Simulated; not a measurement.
# CH10N2Si2: single points with varied inputs

How do the results and run time of CH10N2Si2 respond when the settings are drawn wide?

Computed with an electronic-structure code, Gaussian basis. Level: the settings change from run to run.

### 1 The geometry

An earlier PBE0-D4 in a triple-zeta def2 set relaxation fixed the geometry.

15 atoms, charge 0, spin multiplicity 1.

Atoms are counted from 1 here; the program's logs count them from 0.

Bond lengths: C1–Si2 1.872 Å, C1–H6 1.094 Å, C1–H7 1.094 Å, C1–H8 1.093 Å, Si2–N3 1.722 Å, Si2–N4 1.717 Å, Si2–Si5 2.358 Å, N3–H9 1.008 Å, N3–H10 1.007 Å, N4–H11 1.006 Å, N4–H12 1.008 Å, Si5–H13 1.492 Å, Si5–H14 1.494 Å, Si5–H15 1.491 Å. Angles: Si2–C1–H6 111.5°, Si2–C1–H7 110.6°, Si2–C1–H8 110.7°, H6–C1–H7 108.2°, H6–C1–H8 107.6°, H7–C1–H8 108.1°, C1–Si2–N3 105.4°, C1–Si2–N4 116.9°, C1–Si2–Si5 109.1°, N3–Si2–N4 105.9°, N3–Si2–Si5 115.1°, N4–Si2–Si5 104.8°, Si2–N3–H9 119.9°, Si2–N3–H10 120.0°, H9–N3–H10 111.3°, Si2–N4–H11 121.4°, Si2–N4–H12 120.7°, H11–N4–H12 111.9° and more.

### 2 RPBE/def2-mTZVPP

Options: atoms shaken by 0.03 Å, a point charge of 2.00 e beside it, D3(BJ) dispersion.

in.yaml

```yaml
crystal:
  periodic: [false, false, false]
  atoms:
    - {symbol: C, position_ang: [-1.307813, -0.087568, 1.309178]}
    - {symbol: Si, position_ang: [0.118603, -0.301331, 0.090814]}
    - {symbol: N, position_ang: [1.591445, -0.345720, 1.124464]}
    - {symbol: N, position_ang: [0.167307, -1.694219, -0.847087]}
    - {symbol: Si, position_ang: [0.042001, 1.455276, -1.476082]}
    - {symbol: H, position_ang: [-1.230334, 0.846539, 1.844499]}
    - {symbol: H, position_ang: [-1.388942, -0.972615, 2.037078]}
    - {symbol: H, position_ang: [-2.247282, -0.130863, 0.747787]}
    - {symbol: H, position_ang: [2.439720, -0.369739, 0.728146]}
    - {symbol: H, position_ang: [1.560218, 0.262451, 1.927143]}
    - {symbol: H, position_ang: [-0.310711, -1.799072, -1.694149]}
    - {symbol: H, position_ang: [0.323445, -2.625342, -0.382794]}
    - {symbol: H, position_ang: [-0.173371, 2.753263, -0.737968]}
    - {symbol: H, position_ang: [-1.054630, 1.283687, -2.491142]}
    - {symbol: H, position_ang: [1.349483, 1.585314, -2.192256]}
basis:
  gaussian: {orbitals: def2-mTZVPP, point_charges: [{charge: 2.00, position_ang: [7.149, 0.919, -0.804]}]}
hamiltonian: {xc: {name: RPBE}, dispersion: d3bj}
output: {forces: true}
```

Started as:

```console
$ dft run in.yaml --threads 2 --pin off --events-out ev --progress --plain --max-ram 32768MiB --backend cpu
```

Log (excerpt; [...] marks lines left out):

```text
Functional definition: RPBE
  name "RPBE"
  cite "Hammer, Hansen & Nørskov, Phys. Rev. B 59, 7413 (1999) doi:10.1103/PhysRevB.59.7413"
  cite "Perdew, Burke & Ernzerhof, Phys. Rev. Lett. 77, 3865 (1996) doi:10.1103/PhysRevLett.77.3865"
[...]
1560 factors; their error is unknown
[...]
mean field -19937.26333102 eV, -732.6809134524 hartree, gradient 6.5e-5 eV, S^2 0.000000; 0 other end points of the search recorded, 0 dependent functions left out
[...]
reference -19937.26337736 eV, -732.6809151555 hartree; 29, 29 occupied and 142, 142 virtual orbitals, 1560 factors
Total energy: -19939.16705894 eV, -732.7508741631 hartree
Atom 0 at    -1.307813    -0.087568     1.309178 Å, force     0.083542    -1.816701     0.260334 eV/Å
Atom 1 at     0.118603    -0.301331     0.090814 Å, force     0.156454     1.290947     1.223359 eV/Å
Atom 2 at     1.591445    -0.345720     1.124464 Å, force    -4.579597    -0.153733     1.123919 eV/Å
Atom 3 at     0.167307    -1.694219    -0.847087 Å, force     1.472410    -2.391772     1.368781 eV/Å
Atom 4 at     0.042001     1.455276    -1.476082 Å, force    -0.241438     0.076159     0.364854 eV/Å
Atom 5 at    -1.230334     0.846539     1.844499 Å, force    -0.109199     0.517399     0.416297 eV/Å
Atom 6 at    -1.388942    -0.972615     2.037078 Å, force     0.350473     1.088631    -0.682603 eV/Å
Atom 7 at    -2.247282    -0.130863     0.747787 Å, force    -0.163088     0.273718    -0.132377 eV/Å
Atom 8 at     2.439720    -0.369739     0.728146 Å, force     3.983150    -0.068901    -1.917014 eV/Å
Atom 9 at     1.560218     0.262451     1.927143 Å, force     0.020189     0.225538     0.379454 eV/Å
Atom 10 at    -0.310711    -1.799072    -1.694149 Å, force    -0.927330    -0.129873    -1.551417 eV/Å
Atom 11 at     0.323445    -2.625342    -0.382794 Å, force    -0.309945     1.122012    -0.576086 eV/Å
Atom 12 at    -0.173371     2.753263    -0.737968 Å, force     0.026201    -0.082949    -0.140307 eV/Å
Atom 13 at    -1.054630     1.283687    -2.491142 Å, force     0.136454     0.035906     0.025741 eV/Å
Atom 14 at     1.349483     1.585314    -2.192256 Å, force     0.163661     0.008490    -0.141426 eV/Å
Dipole moment:    -0.454866    -0.268832     0.138404 e Å
```

Run time: 3.1 s. Hardware: 2 threads of AMD EPYC 7R13, shared host.

Largest force 4.718 eV/Å, dipole 2.62 D.

### 3 B97/x2c-TZVPPall

This run has the search for lower states set to off.

in.yaml

```yaml
crystal:
  periodic: [false, false, false]
  atoms:
    - {symbol: C, position_ang: [-1.312258, -0.110278, 1.294536]}
    - {symbol: Si, position_ang: [0.135127, -0.281917, 0.120321]}
    - {symbol: N, position_ang: [1.534935, -0.313640, 1.122363]}
    - {symbol: N, position_ang: [0.200555, -1.713190, -0.826138]}
    - {symbol: Si, position_ang: [0.066715, 1.475346, -1.449997]}
    - {symbol: H, position_ang: [-1.267250, 0.829482, 1.852616]}
    - {symbol: H, position_ang: [-1.324069, -0.934889, 2.013311]}
    - {symbol: H, position_ang: [-2.257633, -0.124654, 0.746480]}
    - {symbol: H, position_ang: [2.450339, -0.373281, 0.705779]}
    - {symbol: H, position_ang: [1.556176, 0.220952, 1.975409]}
    - {symbol: H, position_ang: [-0.278793, -1.781065, -1.707957]}
    - {symbol: H, position_ang: [0.312236, -2.614265, -0.388333]}
    - {symbol: H, position_ang: [-0.186108, 2.780505, -0.772859]}
    - {symbol: H, position_ang: [-1.009534, 1.293214, -2.469771]}
    - {symbol: H, position_ang: [1.357662, 1.596881, -2.186558]}
basis:
  gaussian: {orbitals: x2c-TZVPPall}
hamiltonian: {xc: {name: B97}}
scf: {lower_state_search: off}
```

Started as:

```console
$ dft run in.yaml --threads 2 --pin off --events-out ev --progress --plain --max-ram 32768MiB --backend cuda --devices 0, --max-vram 18GiB
```

Log (excerpt; [...] marks lines left out):

```text
Functional definition: B97
  name "B97"
  cite "Becke, J. Chem. Phys. 107, 8554 (1997) doi:10.1063/1.475007"
[...]
      + integral(e_c_pw_opposite_spin*poly(b97_u_opposite, cos0, cos1, cos2))
[...]
1684 factors; their error is unknown
[...]
mean field -19971.27233006 eV, -733.9307211151 hartree, gradient 2.1e-6 eV, S^2 0.000000; 0 other end points of the search recorded, 0 dependent functions left out
reference -19971.27236258 eV, -733.9307223101 hartree; 29, 29 occupied and 288, 288 virtual orbitals, 1684 factors
Total energy: -19971.27236258 eV, -733.9307223101 hartree
Relativity: scalar
Checks for a lower state left out: stability, starts, cluster_reference, orbital_swaps, neighbouring_geometries, increment
```

Wall time 2.6 s (1 × H100 (card shared with other runs) with 2 threads of AMD EPYC 7R13, shared host); peak host memory 0.87 GiB.

### 4 B3LYP/pcseg-2

Options: a grid of angular degree 11.

Changes to in.yaml since step 3:

```diff
@@ -19,4 +19,4 @@
 basis:
-  gaussian: {orbitals: x2c-TZVPPall}
-hamiltonian: {xc: {name: B97}}
-scf: {lower_state_search: off}
+  gaussian: {orbitals: pcseg-2, final_grid: {core_spheres: 5, valence_spheres: 4, degree: 11}}
+hamiltonian: {xc: {name: B3LYP}}
+output: {forces: true}
```

Launched as before.

Log (excerpt; [...] marks lines left out):

```text
Functional definition: B3LYP
  name "B3LYP"
  cite "Stephens, Devlin, Chabalowski & Frisch, J. Phys. Chem. 98, 11623 (1994) doi:10.1021/j100096a001"
  cite "Becke, Phys. Rev. A 38, 3098 (1988) doi:10.1103/PhysRevA.38.3098"
  cite "Lee, Yang & Parr, Phys. Rev. B 37, 785 (1988) doi:10.1103/PhysRevB.37.785"
  cite "Vosko, Wilk & Nusair, Can. J. Phys. 58, 1200 (1980) doi:10.1139/p80-159"
[...]
1550 factors; their error is unknown
[...]
mean field -19941.50911295 eV, -732.8369430606 hartree, gradient 3.1e-5 eV, S^2 0.000000; 0 other end points of the search recorded, 0 dependent functions left out
[...]
reference -19941.50953328 eV, -732.8369585076 hartree; 29, 29 occupied and 269, 269 virtual orbitals, 1550 factors
Total energy: -19941.50953328 eV, -732.8369585076 hartree
Atom 0 at    -1.312258    -0.110278     1.294536 Å, force    -0.194289    -0.037187     0.065026 eV/Å
[...]
Atom 5 at    -1.267250     0.829482     1.852616 Å, force    -0.010232    -0.025449    -0.010858 eV/Å
Atom 6 at    -1.324069    -0.934889     2.013311 Å, force    -0.008763     0.043285     0.029659 eV/Å
Atom 7 at    -2.257633    -0.124654     0.746480 Å, force     0.115527     0.011169     0.010232 eV/Å
Atom 8 at     2.450339    -0.373281     0.705779 Å, force     0.083025    -0.061192     0.104494 eV/Å
Atom 9 at     1.556176     0.220952     1.975409 Å, force     0.014377    -0.037067    -0.018337 eV/Å
Atom 10 at    -0.278793    -1.781065    -1.707957 Å, force     0.021288    -0.081982    -0.025461 eV/Å
Atom 11 at     0.312236    -2.614265    -0.388333 Å, force    -0.060896    -0.005707    -0.057323 eV/Å
Atom 12 at    -0.186108     2.780505    -0.772859 Å, force     0.027680    -0.071404    -0.036984 eV/Å
Atom 13 at    -1.009534     1.293214    -2.469771 Å, force     0.066320    -0.003681     0.062102 eV/Å
Atom 14 at     1.357662     1.596881    -2.186558 Å, force    -0.067538     0.001097     0.031854 eV/Å
Dipole moment:     0.015649    -0.193566     0.182914 e Å
```

It took 5 s on 1 × H100 (card shared with other runs) with 2 threads of AMD EPYC 7R13, shared host; peak host memory 0.86 GiB.

Largest force 0.223 eV/Å, dipole 1.28 D.

### 5 SPW92/aug-cc-pVDZ

This run has a grid of angular degree 11.

Changes to in.yaml since step 4:

```diff
@@ -19,4 +19,3 @@
 basis:
-  gaussian: {orbitals: pcseg-2, final_grid: {core_spheres: 5, valence_spheres: 4, degree: 11}}
-hamiltonian: {xc: {name: B3LYP}}
-output: {forces: true}
+  gaussian: {orbitals: aug-cc-pVDZ, final_grid: {core_spheres: 5, valence_spheres: 4, degree: 11}}
+hamiltonian: {xc: {name: SPW92}}
```

Started as:

```console
$ dft run in.yaml --threads 2 --pin off --events-out ev --progress --plain --max-ram 32768MiB --backend cpu
```

Log:

```text
Functional definition: SPW92
  name "SPW92"
  cite "Dirac, Proc. Camb. Phil. Soc. 26, 376 (1930) doi:10.1017/S0305004100016108"
  cite "Slater, Phys. Rev. 81, 385 (1951) doi:10.1103/PhysRev.81.385"
  cite "Perdew & Wang, Phys. Rev. B 45, 13244 (1992) doi:10.1103/PhysRevB.45.13244"
  exchange = slater_x
  correlation = pw_c
2012 factors; their error is unknown
mean field evaluation 1: about -19810.2180 eV, gradient 1.1e2 eV
mean field evaluation 2: about -19680.5114 eV, gradient 2.1e2 eV
mean field evaluation 4: about -19836.6860 eV, gradient 2.2e1 eV
mean field evaluation 8: about -19837.9676 eV, gradient 3.4e-1 eV
mean field evaluation 16: about -19837.9200 eV, gradient 6.8e-3 eV
mean field -19837.92001269 eV, -729.0301138414 hartree, gradient 2.5e-5 eV, S^2 0.000000; 0 other end points of the search recorded, 0 dependent functions left out
reference -19837.92014184 eV, -729.0301185875 hartree; 29, 29 occupied and 184, 184 virtual orbitals, 2012 factors
Total energy: -19837.92014184 eV, -729.0301185875 hartree
```

Run time: 1.9 s. Hardware: 2 threads of AMD EPYC 7R13, shared host.

(Continued in part 2 of 2.)
